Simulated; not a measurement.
# As2H2 (triplet): correlated methods under varied settings at a displaced geometry (v2)

Aim: run As2H2 (triplet) at one geometry under a spread of methods and options, and see what each costs and gives.

Method: the settings change from run to run; program: unnamed code, Gaussian basis.

31 further runs of the same task are left out: 13 that didn't finish, 18 set aside as unsound or not needed.

### Step 1. What is computed

The geometry is a PBE0/def2-TZVP stationary point (not a proven minimum) with its atoms shifted at random (size 0.100 Å). No spin-orbit coupling is included. The filled d shell of As may be among the frozen orbitals whatever the setting's name suggests; the logs give the count.

4 atoms, charge 0, spin multiplicity 3.

Atoms are counted from 1 here; the program's logs count them from 0.

Bond lengths: As1–As2 2.409 Å, As1–H3 1.484 Å, As1–H4 1.467 Å. Angles: As2–As1–H3 97.1°, As2–As1–H4 97.7°, H3–As1–H4 93.3°.

### Step 2. MRCISD+Q(relaxed)(12,7)/STO-3G

in.yaml

```yaml
crystal:
  periodic: [false, false, false]
  atoms:
    - {symbol: As, position_ang: [0.035271, -0.003445, 1.185606]}
    - {symbol: As, position_ang: [-0.063156, 0.004929, -1.221533]}
    - {symbol: H, position_ang: [0.994790, -1.127103, 1.326172]}
    - {symbol: H, position_ang: [1.077896, 1.016845, 1.344386]}
basis:
  gaussian: {orbitals: STO-3G}
magnetization: {spin_polarized: false, initial_magnetization: 2}
correlation: {method: fic_mrcisd_q_relaxed, electrons: outside_noble_gas, active_space: {window: {electrons: 12, orbitals: 7}}}
```

Started as:

```console
dft run in.yaml --threads 1 --pin off --events-out ev --progress --plain --max-ram 2393MiB
```

Standard output:

```text
Functional definition: HF
  name "HF"
  cite "Fock, Z. Phys. 61, 126 (1930) doi:10.1007/BF01340294"
  parent pbe
  exchange = exact_x
  correlation = 0
381 factors; integrals over basis functions are off by at most 1.3e-5 eV
mean field evaluation 1: about -120266.6625 eV, gradient 5.6e0 eV
mean field evaluation 2: about -120266.6708 eV, gradient 5.6e0 eV
mean field evaluation 4: about -120267.0532 eV, gradient 3.1e-1 eV
mean field evaluation 8: about -120267.0542 eV, gradient 1.1e-6 eV
mean field -120267.05416450 eV, -4419.7327206082 hartree, gradient 1.8e-6 eV, S^2 2.000000; 0 other end points of the search recorded, 0 dependent functions left out
reference -120267.05416450 eV, -4419.7327206082 hartree; 35, 33 occupied and 3, 5 virtual orbitals, 381 factors
state -120267.05437090 eV, -4419.7327281931 hartree
contracted CI cycle   1: correlation -0.00000000 eV, -0.0000000000 hartree, residual 7.05e0 eV
contracted CI cycle   2: correlation -1.49058862 eV, -0.0547781216 hartree, residual 1.47e0 eV
contracted CI cycle   3: correlation -1.55858032 eV, -0.0572767704 hartree, residual 4.88e-1 eV
contracted CI cycle   4: correlation -1.56730454 eV, -0.0575973795 hartree, residual 1.62e-1 eV
contracted CI cycle   5: correlation -1.56817556 eV, -0.0576293887 hartree, residual 5.85e-2 eV
contracted CI cycle   6: correlation -1.56828611 eV, -0.0576334514 hartree, residual 1.88e-2 eV
contracted CI cycle   7: correlation -1.56829812 eV, -0.0576338927 hartree, residual 5.25e-3 eV
contracted CI cycle   8: correlation -1.56829895 eV, -0.0576339233 hartree, residual 1.82e-3 eV
contracted CI cycle   9: correlation -1.56829906 eV, -0.0576339274 hartree, residual 5.28e-4 eV
state -120267.05437090 eV, -4419.7327281931 hartree; corrected -120268.71106722 eV, -4419.7936106599 hartree
Total energy: -120268.71106722 eV, -4419.7936106599 hartree
```

It took 6.5 s on 1 thread of Intel Xeon at 2.50GHz, shared host.

From the report: 49 determinants; active occupations 2.00, 2.00, 2.00, 2.00, 2.00, 1.00, 1.00.

### Step 3. MP2 on ROHF/STO-3G

Changes to in.yaml since step 2:

```diff
@@ -10,2 +10,3 @@
 magnetization: {spin_polarized: false, initial_magnetization: 2}
-correlation: {method: fic_mrcisd_q_relaxed, electrons: outside_noble_gas, active_space: {window: {electrons: 12, orbitals: 7}}}
+correlation: {method: mp2, electrons: valence}
+scf: {lower_state_search: off}
```

Launched as before.

Standard output (excerpt; [...] marks lines left out):

```text
Functional definition: HF
  name "HF"
  cite "Fock, Z. Phys. 61, 126 (1930) doi:10.1007/BF01340294"
  parent pbe
[...]
381 factors; integrals over basis functions are off by at most 1.3e-5 eV
[...]
mean field -120267.05416450 eV, -4419.7327206082 hartree, gradient 1.8e-6 eV, S^2 2.000000; 0 other end points of the search recorded, 0 dependent functions left out
18 core orbitals not correlated: weight in the atoms' cores, before any rotation towards them, 1.000 or more for the frozen orbitals, at most 0.000 for the correlated occupied ones
reference -120267.05416450 eV, -4419.7327206082 hartree; 17, 15 occupied and 3, 5 virtual orbitals, 381 factors
second order -1.06347613 eV of doubles, -0.03464674 eV of singles
Total energy: -120268.15228738 eV, -4419.7730758796 hartree
Checks for a lower state left out: stability, starts, cluster_reference, orbital_swaps, neighbouring_geometries, increment
```

Wall time 1.8 s (1 thread of Intel Xeon at 2.50GHz, shared host).

### Step 4. CASSCF(4,8)/cc-pVDZ

Changes to in.yaml since step 3:

```diff
@@ -8,5 +8,4 @@
 basis:
-  gaussian: {orbitals: STO-3G}
+  gaussian: {orbitals: cc-pVDZ, fitting: {mean_field: def2-universal-jkfit}}
 magnetization: {spin_polarized: false, initial_magnetization: 2}
-correlation: {method: mp2, electrons: valence}
-scf: {lower_state_search: off}
+correlation: {active_space: {window: {electrons: 4, orbitals: 8}, states: [{multiplicity: 3, weights: [0.5, 0.5, 0.5, 0.5]}]}}
```

Launched as before.

Standard output:

```text
Functional definition: HF
  name "HF"
  cite "Fock, Z. Phys. 61, 126 (1930) doi:10.1007/BF01340294"
  parent pbe
  exchange = exact_x
  correlation = 0
568 factors; integrals over basis functions are off by at most 3.4e-1 eV
mean field evaluation 1: about -121620.3078 eV, gradient 8.8e0 eV
mean field evaluation 2: about -121621.0308 eV, gradient 2.9e0 eV
mean field evaluation 4: about -121621.1106 eV, gradient 2.8e-1 eV
mean field -121621.11141019 eV, -4469.4934065742 hartree, gradient 3.0e-6 eV, S^2 2.000000; 0 other end points of the search recorded, 0 dependent functions left out
reference -121621.11141019 eV, -4469.4934065742 hartree; 35, 33 occupied and 29, 31 virtual orbitals, 568 factors
state -121621.81003644 eV, -4469.5190806153 hartree
state -121618.95622840 eV, -4469.4142051045 hartree
state -121618.73186413 eV, -4469.4059598694 hartree
state -121616.39766551 eV, -4469.3201796522 hartree
Total energy: -121618.97394862 eV, -4469.4148563104 hartree
```

Run time: 26 s. Hardware: 1 thread of Intel Xeon at 2.50GHz, shared host.

From the report: 784 determinants; active occupations (of the averaged states) 1.46, 1.24, 1.01, 0.27, 0.01, 0.01, 0.01, 0.01.

### Step 5. CCSD(T) on ROHF/cc-pVDZ

in.yaml

```yaml
crystal:
  periodic: [false, false, false]
  atoms:
    - {symbol: As, position_ang: [0.035271, -0.003445, 1.185606]}
    - {symbol: As, position_ang: [-0.063156, 0.004929, -1.221533]}
    - {symbol: H, position_ang: [0.994790, -1.127103, 1.326172]}
    - {symbol: H, position_ang: [1.077896, 1.016845, 1.344386]}
basis:
  gaussian: {orbitals: cc-pVDZ}
magnetization: {spin_polarized: false, initial_magnetization: 2}
correlation: {method: ccsd_t, electrons: outside_noble_gas, diis_vectors: 2}
output: {forces: true}
```

Same command.

Standard output (excerpt; [...] marks lines left out):

```text
Functional definition: HF
  name "HF"
  cite "Fock, Z. Phys. 61, 126 (1930) doi:10.1007/BF01340294"
  parent pbe
[...]
744 factors; integrals over basis functions are off by at most 1.1e-3 eV
[...]
mean field -121621.11379085 eV, -4469.4934940620 hartree, gradient 1.9e-6 eV, S^2 2.000000; 2 other end points of the search recorded, 0 dependent functions left out
determinant -121621.11379085 eV, -4469.4934940620 hartree, with singles and doubles -121627.08411466 eV, -4469.7128994150 hartree
determinant -121618.38377332 eV, -4469.3931677681 hartree, with singles and doubles -121624.41298986 eV, -4469.6147373894 hartree
determinant -121618.09433049 eV, -4469.3825309405 hartree, with singles and doubles -121624.13808483 eV, -4469.6046348158 hartree
28 core orbitals not correlated: weight in the atoms' cores, before any rotation towards them, 1.000 or more for the frozen orbitals, at most 0.000 for the correlated occupied ones
reference -121621.11379085 eV, -4469.4934940620 hartree; 7, 5 occupied and 29, 31 virtual orbitals, 744 factors
second order -4.92826823 eV of doubles, -0.07936638 eV of singles
cycle   1  -5.97030189 eV  change    2.2e-5 eV  update   7.2e-4
[...]
cycle  12  -5.97036956 eV  change    3.6e-7 eV  update   8.9e-7
perturbative correction -0.16585154 eV, -0.0060949317 hartree
[...]
Total energy: -121627.25001195 eV, -4469.7189960282 hartree
Atom 0 at     0.035271    -0.003445     1.185606 Å, force    -1.541784    -0.223941     0.578527 eV/Å
Atom 1 at    -0.063156     0.004929    -1.221533 Å, force     0.046795     0.009226    -0.629418 eV/Å
Atom 2 at     0.994790    -1.127103     1.326172 Å, force     0.580672    -0.695784     0.010306 eV/Å
Atom 3 at     1.077896     1.016845     1.344386 Å, force     0.914317     0.910500     0.040585 eV/Å
Dipole moment:     0.114986    -0.000432     0.027258 e Å
```

Run time: 34 s. Hardware: 1 thread of Intel Xeon at 2.50GHz, shared host.

From the report: correlation -6.1362 eV; T1 0.020; largest double amplitude 0.07.

### Step 6. CCSDTQ on ROHF/STO-3G

Changes to in.yaml since step 5:

```diff
@@ -8,5 +8,4 @@
 basis:
-  gaussian: {orbitals: cc-pVDZ}
+  gaussian: {orbitals: STO-3G}
 magnetization: {spin_polarized: false, initial_magnetization: 2}
-correlation: {method: ccsd_t, electrons: outside_noble_gas, diis_vectors: 2}
-output: {forces: true}
+correlation: {method: ccsdtq, electrons: outside_noble_gas, diis_vectors: 4}
```

Launched as before.

Standard output (excerpt; [...] marks lines left out):

```text
Functional definition: HF
  name "HF"
  cite "Fock, Z. Phys. 61, 126 (1930) doi:10.1007/BF01340294"
  parent pbe
[...]
473 factors; integrals over basis functions are off by at most 5.2e-8 eV
[...]
mean field -120267.05428339 eV, -4419.7327249773 hartree, gradient 1.8e-6 eV, S^2 2.000000; 0 other end points of the search recorded, 0 dependent functions left out
28 core orbitals not correlated: weight in the atoms' cores, before any rotation towards them, 0.994 or more for the frozen orbitals, at most 0.005 for the correlated occupied ones
reference -120267.05428339 eV, -4419.7327249773 hartree; 7, 5 occupied and 3, 5 virtual orbitals, 473 factors
second order -1.03796855 eV of doubles, -0.03457792 eV of singles
cycle   1  -1.40748045 eV  change   -3.3e-1 eV  update   5.7e-2
[...]
cycle  14  -1.62795130 eV  change    5.8e-8 eV  update   1.4e-6
Total energy: -120268.68223469 eV, -4419.7925510841 hartree
```

It took 34 s on 1 thread of Intel Xeon at 2.50GHz, shared host.

From the report: correlation -1.6280 eV; T1 0.016; largest double amplitude 0.07.

### Step 7. CCSD(T) on ROHF/6-31G*

Changes to in.yaml since step 6:

```diff
@@ -8,4 +8,6 @@
 basis:
-  gaussian: {orbitals: STO-3G}
+  gaussian: {orbitals: "6-31G*"}
 magnetization: {spin_polarized: false, initial_magnetization: 2}
-correlation: {method: ccsdtq, electrons: outside_noble_gas, diis_vectors: 4}
+correlation: {method: ccsd_t, electrons: outside_noble_gas}
+scf: {lower_state_search: off}
+output: {forces: true}
```

Same command.

Standard output (excerpt; [...] marks lines left out):

```text
Functional definition: HF
  name "HF"
  cite "Fock, Z. Phys. 61, 126 (1930) doi:10.1007/BF01340294"
  parent pbe
[...]
726 factors; integrals over basis functions are off by at most 1.1e-3 eV
[...]
mean field -121606.73876131 eV, -4468.9652214702 hartree, gradient 6.4e-6 eV, S^2 2.000000; 0 other end points of the search recorded, 0 dependent functions left out
28 core orbitals not correlated: weight in the atoms' cores, before any rotation towards them, 1.000 or more for the frozen orbitals, at most 0.000 for the correlated occupied ones
reference -121606.73876131 eV, -4468.9652214702 hartree; 7, 5 occupied and 39, 41 virtual orbitals, 726 factors
second order -4.51256887 eV of doubles, -0.08235576 eV of singles
cycle   1  -5.24544508 eV  change   -6.5e-1 eV  update   7.1e-2
[...]
cycle  13  -5.51955977 eV  change    2.6e-6 eV  update   1.3e-6
perturbative correction -0.15940054 eV, -0.0058578616 hartree
[...]
Total energy: -121612.41772162 eV, -4469.1739194122 hartree
Atom 0 at     0.035271    -0.003445     1.185606 Å, force    -1.807642    -0.214227     0.494034 eV/Å
Atom 1 at    -0.063156     0.004929    -1.221533 Å, force     0.036672     0.009977    -0.612250 eV/Å
Atom 2 at     0.994790    -1.127103     1.326172 Å, force     0.711139    -0.849419     0.042726 eV/Å
Atom 3 at     1.077896     1.016845     1.344386 Å, force     1.059831     1.053669     0.075490 eV/Å
Dipole moment:     0.170529    -0.002795     0.056903 e Å
Checks for a lower state left out: starts, cluster_reference, orbital_swaps, neighbouring_geometries, increment
```

Wall time 28 s (1 thread of Intel Xeon at 2.50GHz, shared host).

From the report: correlation -5.6790 eV; T1 0.022; largest double amplitude 0.06.

### Step 8. CCSDT on UHF/cc-pVDZ

in.yaml

```yaml
crystal:
  periodic: [false, false, false]
  atoms:
    - {symbol: As, position_ang: [0.035271, -0.003445, 1.185606]}
    - {symbol: As, position_ang: [-0.063156, 0.004929, -1.221533]}
    - {symbol: H, position_ang: [0.994790, -1.127103, 1.326172]}
    - {symbol: H, position_ang: [1.077896, 1.016845, 1.344386]}
basis:
  gaussian: {orbitals: cc-pVDZ}
magnetization: {spin_polarized: true, initial_magnetization: 2}
correlation: {method: ccsdt, electrons: outside_noble_gas}
```

The command is unchanged.

Standard output (excerpt; [...] marks lines left out):

```text
Functional definition: HF
  name "HF"
  cite "Fock, Z. Phys. 61, 126 (1930) doi:10.1007/BF01340294"
  parent pbe
[...]
1285 factors; integrals over basis functions are off by at most 1.6e-7 eV
[...]
mean field -121621.26105051 eV, -4469.4989057547 hartree, gradient 2.5e-6 eV, S^2 2.020102; 1 other end points of the search recorded, 0 dependent functions left out
determinant -121621.26105051 eV, -4469.4989057547 hartree, with singles and doubles -121627.09576262 eV, -4469.7133274698 hartree
determinant -121618.62997604 eV, -4469.4022155514 hartree, with singles and doubles -121624.42587506 eV, -4469.6152109115 hartree
28 core orbitals not correlated: weight in the atoms' cores, before any rotation towards them, 1.000 or more for the frozen orbitals, at most 0.000 for the correlated occupied ones
reference -121621.26105051 eV, -4469.4989057547 hartree; 7, 5 occupied and 29, 31 virtual orbitals, 1285 factors
second order -4.85534128 eV of doubles, -0.00000000 eV of singles
cycle   1  -5.55587497 eV  change   -7.0e-1 eV  update   7.9e-2
[...]
cycle  17  -6.02458335 eV  change   -1.1e-6 eV  update   9.3e-7
Total energy: -121627.28563386 eV, -4469.7203051090 hartree
```

It took 67 s on 1 thread of Intel Xeon at 2.50GHz, shared host; peak memory 0.33 GiB.

From the report: ⟨S²⟩ of the determinant 2.020 (pure triplet: 2.00); correlation -6.0246 eV; T1 0.017; largest double amplitude 0.07.

### Step 9. CCSD(T) on ROHF/cc-pVDZ

Changes to in.yaml since step 8:

```diff
@@ -9,3 +9,5 @@
   gaussian: {orbitals: cc-pVDZ}
-magnetization: {spin_polarized: true, initial_magnetization: 2}
-correlation: {method: ccsdt, electrons: outside_noble_gas}
+magnetization: {spin_polarized: false, initial_magnetization: 2}
+correlation: {method: ccsd_t, electrons: outside_noble_gas}
+accuracy: high
+output: {forces: true}
```

The command is unchanged.

Standard output (excerpt; [...] marks lines left out):

```text
Functional definition: HF
  name "HF"
  cite "Fock, Z. Phys. 61, 126 (1930) doi:10.1007/BF01340294"
  parent pbe
[...]
1327 factors; integrals over basis functions are off by at most 4.5e-9 eV
[...]
mean field -121621.11391492 eV, -4469.4934986215 hartree, gradient 5.4e-8 eV, S^2 2.000000; 2 other end points of the search recorded, 0 dependent functions left out
[...]
determinant -121621.11391492 eV, -4469.4934986215 hartree, with singles and doubles -121627.08423979 eV, -4469.7129040137 hartree
determinant -121618.38390444 eV, -4469.3931725867 hartree, with singles and doubles -121624.41312388 eV, -4469.6147423146 hartree
determinant -121618.09446368 eV, -4469.3825358348 hartree, with singles and doubles -121624.13822097 eV, -4469.6046398188 hartree
28 core orbitals not correlated: weight in the atoms' cores, before any rotation towards them, 1.000 or more for the frozen orbitals, at most 0.000 for the correlated occupied ones
reference -121621.11391492 eV, -4469.4934986215 hartree; 7, 5 occupied and 29, 31 virtual orbitals, 1327 factors
second order -4.92829351 eV of doubles, -0.07936635 eV of singles
cycle   1  -5.97030282 eV  change    2.2e-5 eV  update   7.2e-4
[...]
cycle  20  -5.97037108 eV  change   3.0e-10 eV  update  7.6e-10
perturbative correction -0.16585052 eV, -0.0060948941 hartree
[...]
Total energy: -121627.25013652 eV, -4469.7190006060 hartree
Atom 0 at     0.035271    -0.003445     1.185606 Å, force    -1.541797    -0.223935     0.578426 eV/Å
Atom 1 at    -0.063156     0.004929    -1.221533 Å, force     0.046819     0.009224    -0.629272 eV/Å
Atom 2 at     0.994790    -1.127103     1.326172 Å, force     0.580669    -0.695777     0.010284 eV/Å
Atom 3 at     1.077896     1.016845     1.344386 Å, force     0.914309     0.910488     0.040563 eV/Å
Dipole moment:     0.114979    -0.000432     0.027257 e Å
```

Wall time 52 s (1 thread of Intel Xeon at 2.50GHz, shared host).

From the report: correlation -6.1362 eV; T1 0.020; largest double amplitude 0.07.

### Step 10. All runs side by side

Where basis and cores are those of an earlier UCCSDT(Q)/cc-pVDZ run (-121627.2955 eV), and the state is the same kind, the miss against it is given.

| level | correlated | functions | energy (eV) | from UCCSDT(Q) (meV) | time |
| --- | --- | --- | --- | --- | --- |
| MRCISD+Q(relaxed)(12,7)/STO-3G | outside noble gas | 38 | -120268.7111 |  | 6.5 s |
| MP2 on ROHF/STO-3G | valence | 38 | -120268.1523 |  | 1.8 s |
| CASSCF(4,8)/cc-pVDZ (mean of several states) |  | 64 | -121618.9739 |  | 26 s |
| CCSD(T) on ROHF/cc-pVDZ | outside noble gas | 64 | -121627.2500 | 45.5 | 34 s |
| CCSDTQ on ROHF/STO-3G | outside noble gas | 38 | -120268.6822 |  | 34 s |
| CCSD(T) on ROHF/6-31G* | outside noble gas | 74 | -121612.4177 |  | 28 s |
| CCSDT on UHF/cc-pVDZ | outside noble gas | 64 | -121627.2856 | 9.9 | 67 s |
| CCSD(T) on ROHF/cc-pVDZ | outside noble gas | 64 | -121627.2501 | 45.4 | 52 s |

### Step 11. Results

| quantity | value |
| --- | --- |
| runs | 8 |
| quickest | MP2 on ROHF/STO-3G, 1.8 s |
| slowest | CCSDT on UHF/cc-pVDZ, 67 s |

What this shows: Total energies in different bases, with other cores or another treatment of relativity can't be set against each other. CCSDT on UHF/cc-pVDZ took 36 times as long as MP2 on ROHF/STO-3G; the jobs differ in more than the method. Among the correlated runs with a miss given, it spans +10 to +45 meV.
